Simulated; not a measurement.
# Li2HfN2: further runs on the relaxed cell

The task, for Li2HfN2: repeat the electronic structure at other levels of theory.

Method: DFT PBE, scalar-relativistic, plane waves, PAW.

1 further run of the same task is left out (set aside as unsound or not needed).

### 1 The system as given

The structure is trigonal, space group P-3m1 (No. 164). The conventional cell has a = 3.259 Å, b = 3.259 Å, c = 5.469 Å, α = 90.00°, β = 90.00°, γ = 120.00°. Li (site symmetry 3m) has 4 N at 2.08 to 2.17 Å and 3 Li at 2.28 Å as nearest neighbours. Around Hf (site symmetry -3m) lie 6 N at 2.24 Å. Around N (site symmetry 3m) lie 4 Li at 2.08 to 2.17 Å and 3 Hf at 2.24 Å.

Coordinates:

```cif
data_structure
_symmetry_space_group_name_H-M 'P 1'
_symmetry_Int_Tables_number 1
_cell_length_a 3.2585
_cell_length_b 3.2585
_cell_length_c 5.4685
_cell_angle_alpha 90.000
_cell_angle_beta 90.000
_cell_angle_gamma 120.000
_cell_volume 50.29
loop_
_atom_site_label
_atom_site_type_symbol
_atom_site_fract_x
_atom_site_fract_y
_atom_site_fract_z
_atom_site_occupancy
Li1 Li 0.66667 0.33333 0.38180 1
Li2 Li 0.33333 0.66667 0.61820 1
Hf1 Hf 0.00000 0.00000 0.00000 1
N1 N 0.66667 0.33333 0.77838 1
N2 N 0.33333 0.66667 0.22162 1
```

It goes back to an entry of the Materials Project, which need not be the stable form.

This cell was relaxed beforehand with the same method: volume 10.06 Å³/atom, gap on the mesh 1.86 eV.

### 2 The same geometry with r2SCAN

Contents of input.yaml:

```yaml
crystal:
  lattice:
    - [3.2585338356, 0.0, 0.0]
    - [-1.6292669178, 2.8219730807, 0.0]
    - [0.0, 0.0, 5.4685442968]
  atoms:
    - { symbol: Li, position: [0.6666666667, 0.3333333333, 0.3817976846] }
    - { symbol: Li, position: [0.3333333333, 0.6666666667, 0.6182023154] }
    - { symbol: Hf, position: [0.0, 0.0, 0.0] }
    - { symbol: "N", position: [0.6666666667, 0.3333333333, 0.7783771888] }
    - { symbol: "N", position: [0.3333333333, 0.6666666667, 0.2216228112] }
basis:
  ecutwfc: 500
kpoints:
  mp_grid: { grid: [9, 9, 6] }
  band_path:
    path:
      - [[0.0, 0.0, 0.0], [0.5, 0.0, 0.0], [0.33333333, 0.33333333, 0.0], [0.0, 0.0, 0.0], [0.0, 0.0, 0.5], [0.5, 0.0, 0.5], [0.33333333, 0.33333333, 0.5], [0.0, 0.0, 0.5]]
      - [[0.5, 0.0, 0.5], [0.5, 0.0, 0.0]]
      - [[0.33333333, 0.33333333, 0.5], [0.33333333, 0.33333333, 0.0]]
    npoints: 14
hamiltonian:
  xc: r2scan
scf:
  occupations: { method: gaussian, width: 0.02 }
output:
  forces: true
  stress: true
  eigenvalues: true
  populations: true
  dos: { projected: true, de: 0.02, nscf_kmesh: { grid: [14, 14, 9] } }
  bader: true
```

Standard output:

```text
Warning: RAYON_NUM_THREADS=1 ignored (pool sized by the plan → 1); use --threads N
Engine: dft, aarch64-unknown-linux-gnu
Pseudopotentials: kind: paw
Pseudopotential: Li, paw, valence charge 3, recommended cutoff 500 eV (meta_gga), Li.paw
Pseudopotential: Hf, paw, valence charge 26, recommended cutoff 500 eV (meta_gga), Hf.paw
Pseudopotential: N, paw, valence charge 5, recommended cutoff 500 eV (meta_gga), N.paw
Functional definition: r2SCAN
  parameter k0 = 0.174
  parameter k1 = 0.065
  parameter a1 = 4.9479
  exchange = r2scan_x(k0 = k0, k1 = k1, a1 = a1)
  correlation = r2scan_c
Crystal: 5 atoms, lattice volume = 50.286 Å³
Basis set: ecut = 500 eV, 1285 PW (Γ), exchange–correlation on 96×96×160 points (64 copies of the dense FFT grid, shifted against one another)
Bands: 26, of which v1, the nominal top of the filled ones, is band 21 counted from 1 (20 counted from 0)
Symmetry: 12 space group operations
Space group: P-3m1 (ITA 164), of the structure as read, at distance tolerance 3.7e-5 Å
k-points: 62 of 486
Non-local potential: Li, projectors of the file, l = 0: 3, l = 1: 2, l = 2: 1
Non-local potential: Hf, projectors of the file, l = 0: 3, l = 1: 2, l = 2: 2, l = 3: 3
Non-local potential: N, projectors of the file, l = 0: 2, l = 1: 2, l = 2: 1
PAW form: soft (Blöchl's): semilocal exchange-correlation on the pseudo side does not see the compensation charge
PAW frozen core: Hf, regenerated for the run's functional (the file was generated under x = pbe(κ = 0.804, μ = 0.2195149727645171), c = pbe(β = 0.06672455060314922))
PAW frozen core: N, regenerated for the run's functional (the file was generated under x = pbe(κ = 0.804, μ = 0.2195149727645171), c = pbe(β = 0.06672455060314922))
PAW one-centre angular grid: Li, 302 points (default); XC on 327 of its mesh's 2665 points in the sphere
PAW one-centre angular grid: Hf, 974 points (default); XC on 160 Gauss nodes
PAW one-centre angular grid: N, 302 points (default); XC on 160 Gauss nodes
Initial density: superposition of atomic densities (neutral atoms: chi_scale 0, normalization atom), corrected by the library's trained network
Initial wavefunctions: pseudopotential atomic-orbital guess
Functional: x = r2scan, c = r2scan; τ floored in thin density (d = 2e-4 eV/Å³)
SCF iter   1: F=—  HF=-16919.613773 eV  |F-HF|=—  |Δ(HF+E_count)|=         —  Δρ=8.58e-3  dr2=3.00e-2  dr2_τ=2.19e-1  ethr=1.77e-3  ⟨swp⟩=5.7  Hψ=6117  notcnv=0
preconditioner: auto → Resta (q_TF=auto, 2.648 Å⁻¹)  ε∞=4.1  [insulator: Δε(μ)=2.278 eV  Ē_g=17.720 eV  σ=0.020 eV  W_gap=1.00  n_scr=22 (ndim 8)  ℏωp=31.4 eV  f_vac=0.017  D(μ)=0.00/eV (n_scr^D=0)  ε∞_Penn≈4.1]
SCF iter   2: F=—  HF=-16919.731075 eV  |F-HF|=—  |Δ(HF+E_count)|=   1.17e-1  Δρ=5.23e-3  dr2=1.35e-2  dr2_τ=8.58e-4  ethr=7.14e-5  ⟨swp⟩=3.0  Hψ=3787  notcnv=0  defer=62
SCF iter   3: F=—  HF=-16919.729884 eV  |F-HF|=—  |Δ(HF+E_count)|=   1.19e-3  Δρ=3.24e-3  dr2=2.76e-3  dr2_τ=4.18e-4  ethr=3.21e-5  ⟨swp⟩=2.0  Hψ=2604  notcnv=0  defer=62
SCF iter   4: F=—  HF=-16919.730044 eV  |F-HF|=—  |Δ(HF+E_count)|=   1.61e-4  Δρ=8.45e-4  dr2=2.79e-4  dr2_τ=4.61e-5  ethr=6.58e-6  ⟨swp⟩=2.0  Hψ=2602  notcnv=0  defer=62
SCF iter   5: F=—  HF=-16919.730090 eV  |F-HF|=—  |Δ(HF+E_count)|=   4.54e-5  Δρ=1.77e-4  dr2=1.14e-5  dr2_τ=1.34e-6  ethr=6.63e-7  ⟨swp⟩=2.8  Hψ=2816  notcnv=0  defer=62
SCF iter   6: F=—  HF=-16919.730095 eV  |F-HF|=—  |Δ(HF+E_count)|=   5.93e-6  Δρ=3.43e-5  dr2=5.21e-7  dr2_τ=8.74e-8  ethr=2.72e-8  ⟨swp⟩=2.0  Hψ=2492  notcnv=0  defer=62
SCF iter   7: F=-16919.730096 eV  HF=-16919.730096 eV  |F-HF|=4.66e-8  |Δ(HF+E_count)|=   2.24e-7  Δρ=1.03e-5  dr2=6.05e-8  dr2_τ=1.25e-9  ethr=2.38e-10  ⟨swp⟩=9.0  Hψ=7505  notcnv=0
SCF 1 converged in 7 iterations: F = -16919.730096 eV  dr2 = 6.05e-8
NSCF: frozen V_eff on 129 k-points
NSCF: frozen V_eff on 184 k-points
SCF converged after 7 iterations
Free energy (F): -16919.730096 eV
Harris-Foulkes:  -16919.730096 eV  (|F-HF|=4.66e-8)
Internal energy: -16919.730096 eV  (E = F + TS)
E sigma→0 (E₀):  -16919.730096 eV
Fermi energy:    12.993337 eV
--- Per-component energies (eV) ---
  E_band       = -233.862107
  E_kinetic    = 730.791260
  E_local      = -7462.074847  (includes V_loc(G=0)·N_el)
  E_nonlocal   = -1224.310742
  E_hartree    = 3420.298648
  E_xc         = -426.464763
  E_vxc        = -496.054885  (∫ρ·V_xc dr)
  E_paw        = -7252.974632  (= ΣΔE_a)
  E_vpaw       = 1351.186418  (= ΣTr[D̂ρ^β])
  E_aug_tail   = -0.000166  (compensation charges beyond the density's cutoff)
  E_vtau       = 26.004440  (kinetic-family band-sum trace: ∫τ·v_τ [+ j·A + Jᵃ·Aᵃ] dr)
  E_ewald      = -4705.257246
  E_core_change = 0.262393  (= ΣΔE_core)
  E_smearing   = -0.000000  (= −TS)
  E_closure    = -0.000000  (closes the sum)
  Σ components = -16919.730096   (vs F -16919.730096, Δ=0.00e0)
--- Forces (eV/Å), atoms counted from 1 ---
  atom   1  Li     0.00000000    -0.00000000     0.02596229
  atom   2  Li     0.00000000     0.00000000    -0.02596229
  atom   3  Hf    -0.00000000     0.00000000     0.00000000
  atom   4  N     -0.00000000     0.00000000     0.18594310
  atom   5  N      0.00000000    -0.00000000    -0.18594310
  max |Σ_I F_I| component: 2.78e-17 eV/Å
--- Stress (GPa, compression-positive) ---
       -2.859761       0.000000       0.000000
        0.000000      -2.859761      -0.000000
        0.000000      -0.000000      -2.873739
  P = ⅓ Tr σ = -2.8644 GPa (-28.644 kbar)
--- Band table (eV; the first three rows and the last of 62) ---
  k-point 0: bands = ["-50.8518", "-33.9636", "-33.7948", "-19.0268", "-18.6340", "-18.6340", "-2.9388", "-1.2845", "0.7688", "0.7797", "0.7797", "0.8126", "0.8126", "0.8568", "0.9364", "6.9293", "9.0097", "9.0097", "11.4878", "11.8651", "11.8651", "15.7015", "15.7015", "16.1766", "16.9804", "19.6715"]
  k-point 1: bands = ["-50.8518", "-33.9638", "-33.7947", "-19.0267", "-18.6340", "-18.6340", "-2.9234", "-1.3141", "0.7688", "0.7796", "0.7796", "0.8126", "0.8126", "0.8568", "0.9292", "7.1180", "9.0271", "9.0271", "11.1126", "11.8183", "11.8183", "15.6804", "15.6804", "16.3033", "17.3028", "19.8255"]
  k-point 2: bands = ["-50.8518", "-33.9641", "-33.7944", "-19.0266", "-18.6340", "-18.6340", "-2.8910", "-1.3747", "0.7688", "0.7795", "0.7795", "0.8127", "0.8127", "0.8568", "0.9156", "7.5943", "9.0632", "9.0632", "10.3249", "11.7252", "11.7252", "15.6385", "15.6385", "16.5113", "18.1258", "19.7435"]
  k-point 61: bands = ["-50.8155", "-33.8696", "-33.8696", "-19.0495", "-19.0495", "-18.8778", "-1.5177", "-1.5177", "0.7889", "0.7902", "0.7902", "0.7960", "0.8297", "0.8753", "0.8753", "8.3986", "8.3986", "8.4302", "9.4380", "9.8019", "9.8019", "16.4288", "16.8420", "16.8420", "18.4155", "21.2080"]
--- Löwdin populations: 5 sites ---
  site symbol       q [e]
     0     Li      2.2974
     1     Li      2.2974
     2     Hf     24.9783
     3      N      6.1011
     4      N      6.1011
  spilling = 0.005349 (of n_electrons = 42.000000)
--- Bader charges: 5 sites ---
  site symbol  charge [e]  shift [e]
     0     Li      0.8535     0.0007
     1     Li      0.8535     0.0007
     2     Hf      2.3580     0.0029
     3      N     -2.0326     0.0021
     4      N     -2.0325     0.0021
  estimated error of the sums over rays = 7.7e-4 e
```

Wall time 66 s (1 thread of an Arm CPU, shared host); peak memory 0.5 GiB.

By site:

```csv
atom,Löwdin electrons,Bader charge (e),Bader volume (Å³)
Li1,2.30,+0.85,3.0
Li2,2.30,+0.85,3.0
Hf3,24.98,+2.36,10.7
N4,6.10,-2.03,16.9
N5,6.10,-2.03,16.9
```

The Löwdin counts miss 0.22 of the 42 electrons, which the atomic orbitals do not span, so they are no charges.

From bands.tsv, the levels nearest the gap at the path's corners, in eV from the valence-band top:

```tsv
point	band 18	band 19	band 20	band 21	band 22	band 23	band 24	band 25
Γ	-2.86	-0.38	0.00	0.00	3.84	3.84	4.31	5.12
M	-2.72	-2.57	-1.45	-1.24	2.37	6.15	6.51	7.35
K	-3.41	-2.25	-2.25	-1.45	3.87	5.41	5.41	7.90
Γ	-2.86	-0.38	0.00	0.00	3.84	3.84	4.31	5.12
A	-2.78	-2.02	-0.19	-0.19	3.75	3.75	4.75	7.08
L	-2.82	-2.72	-0.91	-0.85	2.23	5.12	6.33	6.49
H	-3.43	-2.43	-2.06	-2.06	4.56	4.98	4.98	6.55
A	-2.78	-2.02	-0.19	-0.19	3.75	3.75	4.75	7.08
L	-2.82	-2.72	-0.91	-0.85	2.23	5.12	6.33	6.49
M	-2.72	-2.57	-1.45	-1.24	2.37	6.15	6.51	7.35
H	-3.43	-2.43	-2.06	-2.06	4.56	4.98	4.98	6.55
K	-3.41	-2.25	-2.25	-1.45	3.87	5.41	5.41	7.90
```

Highest filled and lowest empty level along the path:

```
distance (1/Å)  highest filled (eV)  lowest empty (eV)
          0.00                 0.00               3.84
          0.32                -0.27               3.55
          0.64                -0.65               2.89
          0.95                -1.23               2.44
          1.21                -1.34               2.48
          1.39                -1.38               3.09
          1.57                -1.40               3.70
          1.76                -1.45               3.87
          2.12                -1.07               3.85
          2.49                -0.41               3.94
          2.86                -0.19               3.83
          3.12                -0.01               3.83
          3.29                -0.07               3.80
          3.45                -0.15               3.77
          3.62                -0.19               3.75
          3.93                -0.60               3.37
          4.25                -0.96               2.62
          4.57                -0.88               2.27
          4.82                -0.93               2.33
          5.00                -1.17               2.98
          5.19                -1.63               3.84
          5.37                -2.06               4.56
          5.74                -1.36               3.88
          6.11                -0.93               3.48
          6.47                -0.37               3.66
          6.70                -0.85               2.23
          6.86                -0.95               2.27
          7.03                -1.11               2.33
          7.19                -1.23               2.37
          7.31                -2.07               4.52
          7.48                -1.97               4.25
          7.64                -1.60               3.98
          7.81                -1.45               3.87
```

States per cell in windows of 1 eV, from dos.tsv and pdos.tsv (zero at the valence-band top):

| from | to | total | Li 2s | Hf 5d | N 2p |
| --- | --- | --- | --- | --- | --- |
| -4 | -3 | 2.65 | 0.16 | 0.56 | 1.75 |
| -3 | -2 | 3.95 | 0.06 | 0.86 | 2.85 |
| -2 | -1 | 2.54 | 0.04 | 0.19 | 2.16 |
| -1 | 0 | 1.41 | 0.02 | 0.06 | 1.27 |
| 0 | 1 | 0.00 | 0.00 | 0.00 | 0.00 |
| 1 | 2 | 0.00 | 0.00 | 0.00 | 0.00 |
| 2 | 3 | 0.63 | 0.03 | 0.43 | 0.13 |
| 3 | 4 | 1.36 | 0.05 | 0.97 | 0.25 |
| 4 | 5 | 1.40 | 0.06 | 0.98 | 0.23 |
| 5 | 6 | 1.65 | 0.12 | 1.03 | 0.25 |
| 6 | 7 | 2.61 | 0.36 | 1.36 | 0.31 |
| 7 | 8 | 0.91 | 0.14 | 0.31 | 0.10 |

Below -4 eV lie 31 or so more states.

### 3 Seeking the band edges over the whole zone (r2SCAN)

Contents of input.yaml:

```yaml
crystal:
  lattice:
    - [3.2585338356, 0.0, 0.0]
    - [-1.6292669178, 2.8219730807, 0.0]
    - [0.0, 0.0, 5.4685442968]
  atoms:
    - { symbol: Li, position: [0.6666666667, 0.3333333333, 0.3817976846] }
    - { symbol: Li, position: [0.3333333333, 0.6666666667, 0.6182023154] }
    - { symbol: Hf, position: [0.0, 0.0, 0.0] }
    - { symbol: "N", position: [0.6666666667, 0.3333333333, 0.7783771888] }
    - { symbol: "N", position: [0.3333333333, 0.6666666667, 0.2216228112] }
basis:
  ecutwfc: 500
kpoints:
  mp_grid: { grid: [9, 9, 6] }
  band_path: { path: [VBM, CBM], npoints: 2 }
hamiltonian:
  xc: r2scan
scf:
  occupations: { method: gaussian, width: 0.02 }
output:
  forces: false
  stress: false
  eigenvalues: true
checkpoint:
  read: start.run
  write: ck
  compress: false
  write_wavefunctions: false
  write_every: 100000
```

Standard output, shortened:

```text
[...]
SCF converged after 2 iterations
Free energy (F): -16919.730096 eV
[...]
E sigma→0 (E₀):  -16919.730096 eV
Fermi energy:    12.993271 eV
[...]
--- Band table (eV; the first three rows and the last of 62) ---
  k-point 0: bands = ["-50.8520", "-33.9636", "-33.7947", "-19.0269", "-18.6341", "-18.6341", "-2.9389", "-1.2846", "0.7682", "0.7791", "0.7791", "0.8120", "0.8120", "0.8562", "0.9358", "6.9292", "9.0097", "9.0097", "11.4878", "11.8650", "11.8650", "15.7015", "15.7015", "16.1766", [...]
[...]
```

Run time: 16 s. Hardware: 1 thread of an Arm CPU, shared host; peak memory 0.41 GiB.

start.run is the saved state of the run that this one goes on from.

### 4 Eigenvalues a small step from each edge (r2SCAN)

Edit input.yaml of step 3 so:

```diff
@@ -15,3 +15,2 @@
   mp_grid: { grid: [9, 9, 6] }
-  band_path: { path: [VBM, CBM], npoints: 2 }
 hamiltonian:
@@ -24,2 +23,35 @@
   eigenvalues: true
+  eigenstates:
+    kpoints:
+      - [0.0, 0.0, 0.0]
+      - [0.010372235, -0.005186118, 0.0]
+      - [-0.010372235, 0.005186118, 0.0]
+      - [0.0, 0.008982619, 0.0]
+      - [0.0, -0.008982619, 0.0]
+      - [0.0, 0.0, 0.017406917]
+      - [0.0, 0.0, -0.017406917]
+      - [0.007334278, 0.002684532, 0.0]
+      - [-0.007334278, -0.002684532, 0.0]
+      - [0.007334278, -0.003667139, 0.012308549]
+      - [-0.007334278, 0.003667139, -0.012308549]
+      - [0.0, 0.006351671, 0.012308549]
+      - [0.0, -0.006351671, -0.012308549]
+      - [0.005988413, 0.002191911, 0.010049888]
+      - [-0.005988413, -0.002191911, -0.010049888]
+      - [0.0, 0.5, 0.5]
+      - [0.010372235, 0.494813882, 0.5]
+      - [-0.010372235, 0.505186118, 0.5]
+      - [0.0, 0.508982619, 0.5]
+      - [0.0, 0.491017381, 0.5]
+      - [0.0, 0.5, 0.517406917]
+      - [0.0, 0.5, 0.482593083]
+      - [0.007334278, 0.502684532, 0.5]
+      - [-0.007334278, 0.497315468, 0.5]
+      - [0.007334278, 0.496332861, 0.512308549]
+      - [-0.007334278, 0.503667139, 0.487691451]
+      - [0.0, 0.506351671, 0.512308549]
+      - [0.0, 0.493648329, 0.487691451]
+      - [0.005988413, 0.502191911, 0.510049888]
+      - [-0.005988413, 0.497808089, 0.489950112]
+    e_range: [-3.728778, 3.728778]
 checkpoint:
```

Standard output, shortened:

```text
Warning: RAYON_NUM_THREADS=1 ignored (pool sized by the plan → 1); use --threads N
[...]
[... 5 set-up lines as earlier in the session ...]
[...]
Crystal: 5 atoms, lattice volume = 50.286 Å³
[...]
SCF iter   2: F=-16919.730096 eV  HF=-16919.730096 eV  |F-HF|=2.81e-9  |Δ(HF+E_count)|=   1.94e-8  Δρ=5.95e-6  dr2=1.73e-8  dr2_τ=1.95e-9  ethr=1.43e-10  ⟨swp⟩=4.5  Hψ=5138  notcnv=0
[...]
NSCF: frozen V_eff on 30 k-points
SCF converged after 2 iterations
Free energy (F): -16919.730096 eV
[...]
E sigma→0 (E₀):  -16919.730096 eV
Fermi energy:    12.993271 eV
[...]
--- Band table (eV; the first three rows and the last of 62) ---
[... band rows left out ...]
[...]
```

Wall time 10 s (1 thread of an Arm CPU, shared host); peak memory 0.41 GiB.

The search puts the valence top at k = (0.000, 0.000, 0.000) and the conduction bottom at (0.000, 0.500, 0.500), 2.23 eV apart.

Curvature masses (electron masses; step 0.02 1/Å; n/a where the band is flat or the point is no extremum):

```csv
carrier,band,x,y,z,[110],[101],[011],[111]
hole,21,0.64,0.64,2.72,0.64,1.10,1.46,0.76
hole,20,0.24,0.24,2.72,0.24,0.42,0.39,0.36
electron,22,0.29,2.00,3.25,0.51,0.53,2.19,0.69
```

Spin-orbit coupling is left out. With atoms this heavy it splits and remixes the bands at the edges, so these masses, of holes above all, would change.

(Continued in part 2 of 3.)
